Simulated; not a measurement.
# CF₃NSn: reading failed and doubtful runs

Aim: try 3 inputs for CF₃NSn as typed, read how each ends, and find what has to change.

Method: the settings change from run to run; program: unnamed code, Gaussian basis.

1 further run of the same task is left out (for a known fault of the program).

## 1. The molecule

The structure was relaxed beforehand with PBE0-D4 in a triple-zeta def2 set. Sn takes a core potential in def2 sets; no spin-orbit term is included.

SMILES `N#[C][Sn]([F])([F])[F]`, 6 atoms, charge 0, spin multiplicity 1.

Atoms are counted from 1 here; the program's logs count them from 0.

Bond lengths: N1–C2 1.151 Å, C2–Sn3 2.067 Å, Sn3–F4 1.879 Å, Sn3–F5 1.879 Å, Sn3–F6 1.879 Å. Angles: N1–C2–Sn3 179.8°, C2–Sn3–F4 111.3°, C2–Sn3–F5 111.3°, C2–Sn3–F6 111.3°, F4–Sn3–F5 107.6°, F4–Sn3–F6 107.6°, F5–Sn3–F6 107.6°.

## 2. Try 1

File in.yaml:

```yaml
crystal:
  periodic: [false, false, false]
  atoms:
    - {symbol: N, position_ang: [1.756244, -1.638914, 1.200683]}
    - {symbol: C, position_ang: [1.003150, -0.938906, 0.684319]}
    - {symbol: Sn, position_ang: [-0.345665, 0.317542, -0.251151]}
    - {symbol: F, position_ang: [-1.763534, -0.650167, -1.014296]}
    - {symbol: F, position_ang: [0.477103, 1.298219, -1.626102]}
    - {symbol: F, position_ang: [-1.085198, 1.548326, 0.960249]}
basis:
  gaussian: {orbitals: def2-TZVPP, final_grid: {core_spheres: 8, valence_spheres: 7, degree: 23}}
total_charge: -2
hamiltonian: {xc: {name: PBE-QIDH}, pseudopotentials: {relativity: none}}
accuracy: high
output: {forces: true}
```

Run with:

```sh
> dft run in.yaml --threads 4 --pin off --events-out ev --progress --plain --max-ram 10444MiB
```

What it wrote, cut to the lines that bear on the results:

```text
Functional definition: PBE-QIDH
  name "PBE-QIDH"
  cite "Brémond, Sancho-García, Pérez-Jiménez & Adamo, J. Chem. Phys. 141, 031101 (2014) doi:10.1063/1.4890314"
  cite "Perdew, Burke & Ernzerhof, Phys. Rev. Lett. 77, 3865 (1996) doi:10.1103/PhysRevLett.77.3865"
[...]
3472 factors; integrals over basis functions are off by at most 1.2e-8 eV
[...]
mean field -16478.41569985 eV, -605.5706074982 hartree, gradient 3.3e-8 eV, S^2 0.000000; 5 other end points of the search recorded, 0 dependent functions left out; unrestricted orbitals would lower it
9 core orbitals not correlated: weight in the atoms' cores, before any rotation towards them, 1.000 or more for the frozen orbitals, at most 0.000 for the correlated occupied ones
reference -16478.41570120 eV, -605.5706075478 hartree; 23, 23 occupied and 173, 173 virtual orbitals, 3472 factors
second order -45.08778904 eV of doubles, -0.00000000 eV of singles
[...]
Total energy: -16493.44496421 eV, -606.1229227763 hartree
Atom 0 at     1.756244    -1.638914     1.200683 Å, force     1.433108    -1.321832     0.935909 eV/Å
Atom 1 at     1.003150    -0.938906     0.684319 Å, force     2.913495    -2.738083     2.127350 eV/Å
Atom 2 at    -0.345665     0.317542    -0.251151 Å, force    -1.951597     1.834934    -1.405023 eV/Å
Atom 3 at    -1.763534    -0.650167    -1.014296 Å, force    -3.535725    -3.132603    -1.816482 eV/Å
Atom 4 at     0.477103     1.298219    -1.626102 Å, force     2.757334     2.344915    -3.546229 eV/Å
Atom 5 at    -1.085198     1.548326     0.960249 Å, force    -1.616615     3.012669     3.704475 eV/Å
Dipole moment:     0.194279    -0.183557     0.146530 e Å
```

Wall time 37 s (4 threads of Arm Neoverse V1, shared host); peak memory 1.2 GiB.

Diagnosis: The run converged, but a converged run isn't a right one. The charge is far from anything that the molecule holds. It asks for charge -2; the species has 0. Its energy belongs to another ion. Fix: type the charge that the molecule really has.

## 3. Try 2

File in.yaml:

```yaml
crystal:
  periodic: [true, true, true]
  atoms:
    - {symbol: N, position_ang: [1.736915, -1.610432, 1.190196]}
    - {symbol: C, position_ang: [1.001879, -0.967401, 0.695198]}
    - {symbol: Sn, position_ang: [-0.348941, 0.326955, -0.224870]}
    - {symbol: F, position_ang: [-1.741703, -0.690020, -1.009766]}
    - {symbol: F, position_ang: [0.500401, 1.272504, -1.617909]}
    - {symbol: F, position_ang: [-1.036657, 1.503194, 0.984508]}
basis:
  gaussian: {orbitals: def2-TZVP, final_grid: {core_spheres: 8, valence_spheres: 7, degree: 23}}
magnetization: {spin_polarized: true, initial_magnetization: 2}
hamiltonian: {xc: {name: RPBE}, dispersion: d4, pseudopotentials: {relativity: none}}
output: {forces: true}
```

Launched as before.

What it wrote:

```text
Error: YAML parse error: error: line 2 column 3: crystal: missing field `lattice` (a structure is typed as `lattice` and `atoms`, a molecule's as `atoms` in Å alone, or read from a run's directory, `checkpoint`)
 --> <input>:2:3
  |
1 | crystal:
2 |   periodic: [true, true, true]
  |   ^ crystal: missing field `lattice` (a structure is typed as `lattice` and `atoms`, a molecule's as `atoms` in Å alone, or read from a run's directory, `checkpoint`)
3 |   atoms:
4 |     - {symbol: N, position_ang: [1.736915, -1.610432, 1.190196]}
  |
```

Wall time 0.05 s (4 threads of Arm Neoverse V1, shared host).

**Diagnosis.** The program refused the input. The molecule is marked periodic without a cell. It also asks for charge 0 and multiplicity 3, another species or state than the molecule above. Its coordinates are also moved off the relaxed structure. Cure: set periodic to false, or give a lattice, and set charge and spin to those of the species named.

## 4. Try 3

File in.yaml:

```yaml
crystal:
  periodic: [false, false, false]
  atoms:
    - {symbol: N, position_ang: [3.863736, -3.605610, 2.641503]}
    - {symbol: C, position_ang: [2.206931, -2.065594, 1.505502]}
    - {symbol: Sn, position_ang: [-0.760462, 0.698593, -0.552532]}
    - {symbol: F, position_ang: [-3.879774, -1.430368, -2.231450]}
    - {symbol: F, position_ang: [1.049626, 2.856082, -3.577425]}
    - {symbol: F, position_ang: [-2.387436, 3.406318, 2.112547]}
basis:
  gaussian: {orbitals: x2c-TZVPPall}
hamiltonian: {xc: {name: PBE}}
```

The command is unchanged.

What it wrote:

```text
Functional definition: PBE
  name "PBE"
  cite "Perdew, Burke & Ernzerhof, Phys. Rev. Lett. 77, 3865 (1996) doi:10.1103/PhysRevLett.77.3865"
  parent pbe
  parameter kappa = 0.804
  parameter beta = 0.06672455060314922
  exchange = pbe_x(kappa = kappa, mu = beta*pi^2/3)
  correlation = pbe_c(beta = beta)
1371 factors; their error is unknown
mean field evaluation 1: about -178683.8629 eV, gradient 1.1e2 eV
mean field evaluation 2: about -177281.9959 eV, gradient 4.0e2 eV
mean field evaluation 4: about -178192.2432 eV, gradient 2.3e2 eV
mean field evaluation 8: about -178715.5204 eV, gradient 4.4e1 eV
mean field evaluation 16: about -178720.5842 eV, gradient 1.5e-1 eV
mean field evaluation 32: about -178720.5940 eV, gradient 3.4e-2 eV
mean field evaluation 64: about -178681.3550 eV, gradient 9.2e1 eV
mean field evaluation 96: about -178720.5952 eV, gradient 3.7e-2 eV
mean field evaluation 128: about -178720.5943 eV, gradient 4.4e-2 eV
mean field evaluation 160: about -178720.5914 eV, gradient 1.4e-1 eV
mean field evaluation 192: about -178717.8180 eV, gradient 1.1e1 eV
mean field evaluation 224: about -178720.5894 eV, gradient 1.8e-2 eV
mean field evaluation 256: about -178720.4200 eV, gradient 7.4e0 eV
mean field evaluation 288: about -178720.5951 eV, gradient 8.0e-3 eV
mean field evaluation 320: about -178720.5909 eV, gradient 2.5e-1 eV
mean field evaluation 352: about -178720.5805 eV, gradient 4.7e-1 eV
mean field evaluation 384: about -178720.5951 eV, gradient 8.1e-3 eV
mean field evaluation 416: about -178698.6358 eV, gradient 6.2e1 eV
mean field evaluation 448: about -178720.5951 eV, gradient 2.4e-2 eV
mean field evaluation 480: about -178720.5554 eV, gradient 1.4e0 eV
mean field evaluation 512: about -178705.9308 eV, gradient 3.4e1 eV
mean field evaluation 544: about -178720.1506 eV, gradient 1.2e1 eV
mean field evaluation 576: about -178720.5799 eV, gradient 4.6e-1 eV
Error: SIGTERM received: run cancelled behind 576 evaluations of the mean field
```

Wall time 91 s (4 threads of Arm Neoverse V1, shared host).

**Diagnosis.** Time ran out. The geometry is stretched to more than twice its size. The shortest distance is 2.53 Å (N1–C2), against 1.15 Å in the relaxed molecule. Fix: use the relaxed coordinates.

## 5. How the tries ended

```tsv
try	level	ended	cause	time
1	PBE-QIDH/def2-TZVPP	converged	the charge is far from anything that the molecule holds	37 s
2	RPBE/def2-TZVP	refused	the molecule is marked periodic without a cell	0.05 s
3	PBE/x2c-TZVPPall	timeout	the geometry is stretched to more than twice its size	91 s
```

1 converged, 1 refused, 1 timeout. A refusal costs next to no computing time. The dangerous case is the input that converges on a wrong geometry, charge, spin, basis or grid: often only a look at the input shows it.
